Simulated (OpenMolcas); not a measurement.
# Re⁵⁺ among point charges: CASSCF and CASPT2 levels and susceptibility

How does a field of 4 point charges split the states of Re⁵⁺, and what χT follows?

The numbers are computed with OpenMolcas 26.06 (state-averaged CASSCF and CASPT2, spin-orbit coupling by RASSI with atomic mean-field integrals), except any that are marked as measured or tabulated.

## (1) The system

```
Species                           : Re⁵⁺ (rhenium, Z = 75, 70 electrons)
Basis                             : ANO-RCC-VDZP [7s6p4d2f1g], 68 functions
Scalar Hamiltonian                : DKH2, point nucleus
Inactive shells                   : 1s 2s 2p 3s 3p 3d 4s 4p 4d 4f 5s 5p
Active space                      : 2 electrons in 5 orbitals (5d)
Some configurations of this space : 5d2
Orbitals                          : optimised for each spin and parity, averaged over all roots
```

The outer shells:

5d2
```
5d [↑ ][↑ ][  ][  ][  ]
```

The ion sits among 4 point charges of -1.3 e arranged as a tetrahedron (Td), 2.16 Å from the ion.

The work runs as a chain of OpenMolcas steps in one folder; each step below is one input file. Labels, J, g values, rates, χT and fits are worked out afterwards by a script from the matrices that RASSI stores.

## (2) Basis and integrals

File a.inp:

```
&GATEWAY
Coord
1

Re 0.0 0.0 0.0
Basis=ANO-RCC-VDZP
Group=NoSym
NoMove
AngMom=0.0 0.0 0.0
AMFI
XField
4 Angstrom 0
1.247077 1.247077 1.247077 -1.300000
1.247077 -1.247077 -1.247077 -1.300000
-1.247077 1.247077 -1.247077 -1.300000
-1.247077 -1.247077 1.247077 -1.300000
&SEWARD
```

Started as:

```bash
> OMP_NUM_THREADS=1 MOLCAS_MEM=1689 MOLCAS_PROJECT=a pymolcas a.inp > a.log
```

The log of the run:

```text
Basis set label: RE.ANO-RCC...7S6P4D2F1G.

      Electronic valence basis set:
      ------------------
      Associated Effective Charge  75.000000 au
      Associated Actual Charge     75.000000 au
      Nuclear Model: Point charge

      Shell  nPrim  nBasis  Cartesian Spherical Contaminant
         s      24       7        X
         p      21       6        X
         d      15       4                 X
         f      11       2                 X
         g       4       1                 X
                  Relativistic Douglas-Kroll-Hess integrals:
                    - DKH order of Hamiltonian: 2
                    - DKH order of Properties : 0
                  Atomic mean-field integrals
```

## (3) CASSCF: triplets, 10 roots

File a.inp:

```
&RASSCF
FileOrb=start.orb
Symmetry=1
Spin=3
nActEl=2 0 0
Inactive=34
Ras2=5
CIRoot=10 10 1
SDav=10
CIMx=300
Iter=120 100
PrWF=0.3
OrbListing=Nothing
MaxOrb=0
>>> COPY $Project.JobIph JOB001
```

start.orb holds the contracted functions of the basis, ordered by shell, or the orbitals of the step before.

The log of the run, cut to the lines that bear on the results:

```text
[...]
      Number of active orbitals                  5
[...]
      Spin quantum number                      1.0
[...]
      Active orbitals                            5
[...]
      Number of CSFs                            10
      Number of root(s) required                10
[...]
      Convergence after  8 iterations
[...]
      Natural orbitals and occupation numbers for root  1
      sym 1:  -0.000000   0.000000   1.000000   0.000000   1.000000
      Natural orbitals and occupation numbers for root  2
      sym 1:   0.159388   0.000000   0.840612   0.840612   0.159388
      Natural orbitals and occupation numbers for root  3
      sym 1:   0.720185   0.000000   0.279815   0.279815   0.720185
::    RASSCF root number  1 Total energy: -16677.79499081
::    RASSCF root number  2 Total energy: -16677.78558756
::    RASSCF root number  3 Total energy: -16677.78558756
[...]
::    RASSCF root number  7 Total energy: -16677.77835119
::    RASSCF root number  8 Total energy: -16677.72437350
::    RASSCF root number  9 Total energy: -16677.72437350
::    RASSCF root number 10 Total energy: -16677.72437350
```

## (4) CASSCF: singlets, 15 roots

File a.inp:

```
&RASSCF
FileOrb=start.orb
Symmetry=1
Spin=1
nActEl=2 0 0
Inactive=34
Ras2=5
CIRoot=15 15 1
SDav=15
CIMx=300
Iter=120 100
PrWF=0.3
OrbListing=Nothing
MaxOrb=0
>>> COPY $Project.JobIph JOB002
```

Started as:

```bash
> OMP_NUM_THREADS=1 MOLCAS_MEM=1689 MOLCAS_PROJECT=a pymolcas a.inp > a.log
```

The log of the run, cut to the lines that bear on the results:

```text
[...]
      Number of active orbitals                  5
[...]
      Spin quantum number                      0.0
[...]
      Active orbitals                            5
[...]
      Number of CSFs                            15
      Number of root(s) required                15
[...]
      Convergence after  7 iterations
[...]
      Natural orbitals and occupation numbers for root  1
      sym 1:   0.049910   0.068254   0.823472   0.234894   0.823472
      Natural orbitals and occupation numbers for root  2
      sym 1:   0.185462   0.000478   0.823472   0.167118   0.823472
      Natural orbitals and occupation numbers for root  3
      sym 1:   0.002976   0.394982   0.357034   0.641119   0.603889
::    RASSCF root number  1 Total energy: -16677.73771259
::    RASSCF root number  2 Total energy: -16677.73771259
::    RASSCF root number  3 Total energy: -16677.73016003
[...]
::    RASSCF root number 12 Total energy: -16677.69981695
::    RASSCF root number 13 Total energy: -16677.69981695
::    RASSCF root number 14 Total energy: -16677.69981695
::    RASSCF root number 15 Total energy: -16677.58394272
```

## (5) RASSI: spin-orbit coupling between the states

File a.inp:

```
&RASSI
NrOfJobIphs=2 10 15
1 2 3 4 5 6 7 8 9 10
1 2 3 4 5 6 7 8 9 10 11 12 13 14 15
IphNames
JOB001
JOB002
EJob
SpinOrbit
DIPRint=1.0
SOCoupling=1000.0
Subsets=2
Property=9
'ANGMOM' 1 'ANGMOM' 2 'ANGMOM' 3 'MLTPL  1' 1 'MLTPL  1' 2 'MLTPL  1' 3
'AMFI' 1 'AMFI' 2 'AMFI' 3
SOProperty=3
'ANGMOM' 1 'ANGMOM' 2 'ANGMOM' 3
```

Started as:

```bash
> OMP_NUM_THREADS=1 MOLCAS_MEM=1689 MOLCAS_PROJECT=a pymolcas a.inp > a.log
```

The log of the run, cut to the lines that bear on the results:

```text
SPIN-FREE ENERGIES:
  (Shifted by EMIN (a.u.) =     -16677.7949908107)
 SF State       Relative EMIN(au)   Rel lowest level(eV)    D:o, cm**(-1)      L_eff
     1             0.0000000000        0.0000000000              0.0000         3.0
     2             0.0094032458        0.2558753528           2063.7739         3.0
     3             0.0094032458        0.2558753528           2063.7739         3.0
     4             0.0094032458        0.2558753528           2063.7739         3.0
     5             0.0166396185        0.4527870858           3651.9741         3.0
     6             0.0166396185        0.4527870858           3651.9741         3.0
     7             0.0166396185        0.4527870858           3651.9741         3.0
    11             0.0572782256        1.5586199206          12571.1175         2.2
    12             0.0572782256        1.5586199206          12571.1175         2.2
    13             0.0648307775        1.7641353283          14228.7110         2.1
[...]
Eigenvalues of complex Hamiltonian:
   -----------------------------------
  (Shifted by EMIN (a.u.) =     -16677.7949908107)
 SO State       Relative EMIN(au)   Rel lowest level(eV)    D:o, cm**(-1)     J-value
     1            -0.0427237988        0.0000000000              0.0000         1.6
     2            -0.0427237988        0.0000000001              0.0000         1.6
     3            -0.0427237988        0.0000000002              0.0000         1.5
     4            -0.0390607641        0.0996762536            803.9432         1.4
     5            -0.0390607641        0.0996762536            803.9432         1.7
     6            -0.0009637747        1.1363481467           9165.2659         2.4
     7             0.0004950794        1.1760455888           9485.4474         2.4
     8             0.0004950794        1.1760455888           9485.4474         2.4
     9             0.0004950794        1.1760455888           9485.4474         2.4
    10             0.0014738851        1.2026802488           9700.2704         2.4
    11             0.0014738851        1.2026802490           9700.2704         2.3
[...]
```

These steps took 6.8 s in all on 1 thread of Arm Neoverse V1, shared host.

Spin-free states, with their symmetry labels:

```
state  degeneracy  E (cm-1)  free-ion L (%)
  3A2           1         0         F (100)
  3T2           3      2064         F (100)
  3T1           3      3652         F (100)
   1E           2     12571          D (92)
  1T2           3     14229          D (97)
  3T1           3     15499         P (100)
  1A1           1     18907          G (99)
  1T1           3     19483         G (100)
   1E           2     20377          G (92)
  1T2           3     20888          G (97)
  1A1           1     46320          S (99)
```

With spin-orbit coupling:

```csv
E (cm-1),Degeneracy,Label,2S+1
0.0,3,T2,3
803.9,2,E,3
9165,1,A2,3
9485,3,T2,3
9700,3,T1,3
16240,3,T2,3
16471,1,A1,3
17161,2,E,3
17478,3,T1,3
18583,1,A1,3
19776,2,E,1
20041,3,T2,3
22641,3,T1,3
30259,1,A1,1
30417,2,E,1
30661,3,T1,1
31366,3,T2,1
32888,2,E,1
33184,3,T2,1
58847,1,A1,1
```

Powder χT (cm³ K/mol): 0.07 at 2 K, 0.07 at 5 K, 0.07 at 10 K, 0.08 at 20 K, 0.09 at 50 K, 0.12 at 100 K, 0.14 at 150 K, 0.17 at 200 K, 0.19 at 250 K, 0.21 at 300 K.

A ligand-field fit to the states below 45000 cm-1 gives 10Dq = -2089 cm-1, B = 863 cm-1 and C = 3544 cm-1 (C/B = 4.11), with a deviation of 21 cm-1.

Orbitals of the lowest block (energies include the constant potential of the surroundings):

```csv
shell,space,energy (hartree),mean occupation,⟨r²⟩ (bohr²)
1s,inactive,-2643.8638,2.000,0.000416
2s,inactive,-464.7736,2.000,0.00679
2p,inactive,-407.4216,6.000,0.00563
3s,inactive,-110.6794,2.000,0.0443
3p,inactive,-93.3528,6.000,0.0450
3d,inactive,-72.8480,10.000,0.0377
4s,inactive,-25.0886,2.000,0.220
4p,inactive,-19.2717,6.000,0.248
4d,inactive,-11.6608,10.000,0.290
4f,inactive,-3.1892,14.000,0.401
5s,inactive,-4.6254,2.000,1.21
5p,inactive,-2.9885,6.000,1.57
5d,RAS2,,2.000,2.73
```

## (6) CASPT2: IPEA 0.25, imaginary shift 0.1 (closed shells correlated: 4f 5s 5p)

File a.inp:

```
>>> COPY JOB001 $Project.JobIph
&CASPT2
Multistate=10 1 2 3 4 5 6 7 8 9 10
NoMult
Frozen=23
IPEA=0.25
Imaginary=0.1
MaxIter=60
WThr=0.0 0.3 0.05
PrWF=0.5
NoMix
>>> COPY JOB002 $Project.JobIph
&CASPT2
Multistate=15 1 2 3 4 5 6 7 8 9 10 11 12 13 14 15
NoMult
Frozen=23
IPEA=0.25
Imaginary=0.1
MaxIter=60
WThr=0.0 0.3 0.05
PrWF=0.5
NoMix
```

The log of the run:

```text
Orbital specifications:
      -----------------------

      Symmetry species                           1
                                                 a
      Frozen orbitals                           23
      Inactive orbitals                         11
      Active orbitals                            5
      Secondary orbitals                        29
      Deleted orbitals                           0
      Number of basis functions                 68
Type of calculation                        SS-CASPT2
      Fock operator                              state-specific
      IPEA shift                                 0.25
      Real shift                                 0.00
      Imaginary shift                            0.10
      The input orbitals will be transformed to quasi-canonical
Reference energy:      -16677.7949908107
      E2 (Non-variational):      -0.7055882673
      Shift correction:          -0.0000852835
      E2 (Variational):          -0.7056735508
      Total energy:          -16678.5006643615
      Residual norm:              0.0000001526
      Reference weight:           0.93666
      Contributions to the CASPT2 correlation energy
      Active & Virtual Only:         -0.0021971906
      One Inactive Excited:          -0.0862317948
      Two Inactive Excited:          -0.6171592818
Reference energy:      -16677.7855875649
      E2 (Non-variational):      -0.7069080496
      Shift correction:          -0.0000867916
      E2 (Variational):          -0.7069948412
      Total energy:          -16678.4925824061
      Residual norm:              0.0000003259
      Reference weight:           0.93624
      Contributions to the CASPT2 correlation energy
      Active & Virtual Only:         -0.0023510108
      One Inactive Excited:          -0.0870591035
      Two Inactive Excited:          -0.6174979353
::    CASPT2 Root  1     Total energy: -16678.50066436
::    CASPT2 Root  2     Total energy: -16678.49258241
::    CASPT2 Root  3     Total energy: -16678.49329906
::    CASPT2 Root  4     Total energy: -16678.49234089
::    CASPT2 Root  5     Total energy: -16678.48453950
::    CASPT2 Root  6     Total energy: -16678.48445627
::    CASPT2 Root  7     Total energy: -16678.48511831
::    CASPT2 Root  8     Total energy: -16678.43827106
::    CASPT2 Root  9     Total energy: -16678.43837089
::    CASPT2 Root 10     Total energy: -16678.43821148
Orbital specifications:
      -----------------------

      Symmetry species                           1
                                                 a
      Frozen orbitals                           23
      Inactive orbitals                         11
      Active orbitals                            5
      Secondary orbitals                        29
      Deleted orbitals                           0
      Number of basis functions                 68
Type of calculation                        SS-CASPT2
      Fock operator                              state-specific
      IPEA shift                                 0.25
      Real shift                                 0.00
      Imaginary shift                            0.10
      The input orbitals will be transformed to quasi-canonical
Reference energy:      -16677.7377125850
      E2 (Non-variational):      -0.7149695666
      Shift correction:          -0.0002070601
      E2 (Variational):          -0.7151766267
      Total energy:          -16678.4528892118
      Residual norm:              0.0000006787
      Reference weight:           0.93012
      Contributions to the CASPT2 correlation energy
      Active & Virtual Only:         -0.0086199211
      One Inactive Excited:          -0.0846444567
      Two Inactive Excited:          -0.6217051888
Reference energy:      -16677.7377125850
      E2 (Non-variational):      -0.7150394286
      Shift correction:          -0.0002071153
      E2 (Variational):          -0.7152465439
      Total energy:          -16678.4529591290
      Residual norm:              0.0000006776
      Reference weight:           0.93010
      Contributions to the CASPT2 correlation energy
      Active & Virtual Only:         -0.0086198933
      One Inactive Excited:          -0.0846456197
      Two Inactive Excited:          -0.6217739156
::    CASPT2 Root  1     Total energy: -16678.45288921
::    CASPT2 Root  2     Total energy: -16678.45295913
::    CASPT2 Root  3     Total energy: -16678.44695893
::    CASPT2 Root  4     Total energy: -16678.44701167
::    CASPT2 Root  5     Total energy: -16678.44714169
::    CASPT2 Root  6     Total energy: -16678.42160610
::    CASPT2 Root  7     Total energy: -16678.41872870
::    CASPT2 Root  8     Total energy: -16678.41885782
::    CASPT2 Root  9     Total energy: -16678.41895817
::    CASPT2 Root 10     Total energy: -16678.41420890
::    CASPT2 Root 11     Total energy: -16678.41421267
::    CASPT2 Root 12     Total energy: -16678.41200264
::    CASPT2 Root 13     Total energy: -16678.41204499
::    CASPT2 Root 14     Total energy: -16678.41191220
::    CASPT2 Root 15     Total energy: -16678.31124015
```

This run took 8.5 s in all on 1 thread of Arm Neoverse V1, shared host.

SS-CASPT2: lowest energy less the reference's lowest, -0.7057 hartree; reference weights 0.928 to 0.937.

States without spin-orbit coupling:

```
state  degeneracy  E (cm-1)  free-ion L (%)
  3A2           1         0         F (100)
  3T2           3      1739         F (100)
  3T1           3      3503         F (100)
   1E           2     10478          D (92)
  1T2           3     11770          D (97)
  3T1           3     13691         P (100)
  1A1           1     17351          G (99)
  1T1           3     17957         G (100)
   1E           2     18974          G (92)
  1T2           3     19463          G (97)
  1A1           1     41574          S (99)
```

With spin-orbit coupling:

| E (cm-1) | Degeneracy | Label | 2S+1 |
| --- | --- | --- | --- |
| 0 | 3 | T2 | 3 |
| 760 | 2 | E | 3 |
| 9250 | 1 | A2 | 3 |
| 9790 | 3 | T2 | 3 |
| 9840 | 3 | T1 | 3 |
| 15210 | 1 | A1 | 3 |
| 16320 | 3 | T2 | 3 |
| 17150 | 2 | E | 3 |
| 17490 | 3 | T1 | 3 |
| 18230 | 1 | A1 | 3 |
| 18390 | 2 | E | 1 |
| 18480 | 3 | T2 | 3 |
| 21250 | 3 | T1 | 3 |
| 29280 | 2 | E | 1 |
| 29360 | 1 | A1 | 1 |
| 29740 | 3 | T1 | 1 |
| 30260 | 3 | T2 | 1 |
| 31740 | 2 | E | 1 |
| 31760 | 3 | T2 | 1 |
| 54750 | 1 | A1 | 1 |

Powder χT (cm³ K/mol): 0.08 at 2 K, 0.08 at 5 K, 0.08 at 10 K, 0.08 at 20 K, 0.10 at 50 K, 0.13 at 100 K, 0.15 at 150 K, 0.18 at 200 K, 0.20 at 250 K, 0.22 at 300 K.

## (7) The methods side by side

A. CASSCF
B. SS-CASPT2, IPEA 0.25, imaginary shift 0.1 (closed shells correlated: 4f 5s 5p)

```
method  ground state  first state of that spin (cm-1)  first gap with spin-orbit (cm-1)  χT at 300 K
     A           3A2                         3T2 2064                             803.9         0.21
     B           3A2                         3T2 1739                             763.3         0.22
```

## (8) Results

| quantity | value |
| --- | --- |
| method | SS-CASPT2, IPEA 0.25, imaginary shift 0.1 (closed shells correlated: 4f 5s 5p) |
| spin-free ground state | 3A2, 1-fold in its orbital part |
| first state of the same spin within the active space | 3T2 at 1740 cm⁻¹ |
| lowest level | 3-fold T2 |
| next level | 763.3 cm⁻¹ |
| χT at 300 K | 0.22 cm³ K/mol |
| effective moment at 300 K | 1.34 μB |

Cost by method:

```csv
method,time of its own steps,time with the reference
A. CASSCF,6.8 s,6.8 s
"B. SS-CASPT2, IPEA 0.25, imaginary shift 0.1, +4f 5s 5p",8.5 s,15 s
```

Times are of one thread on a shared host.

**Reading.** The spin-free ground state (3A2) comes to 100 % from free-ion F terms and keeps the highest spin of the shell. χT at 300 K is 0.22, against 1.00 cm³ K/mol for the spin alone, so spin-orbit coupling lowers it. CASPT2 does not keep the components of a term degenerate, and the means are used. The field of point charges can differ much from that of real complexes. Point charges carry no covalency, so the field is a model and not that of real ligands.
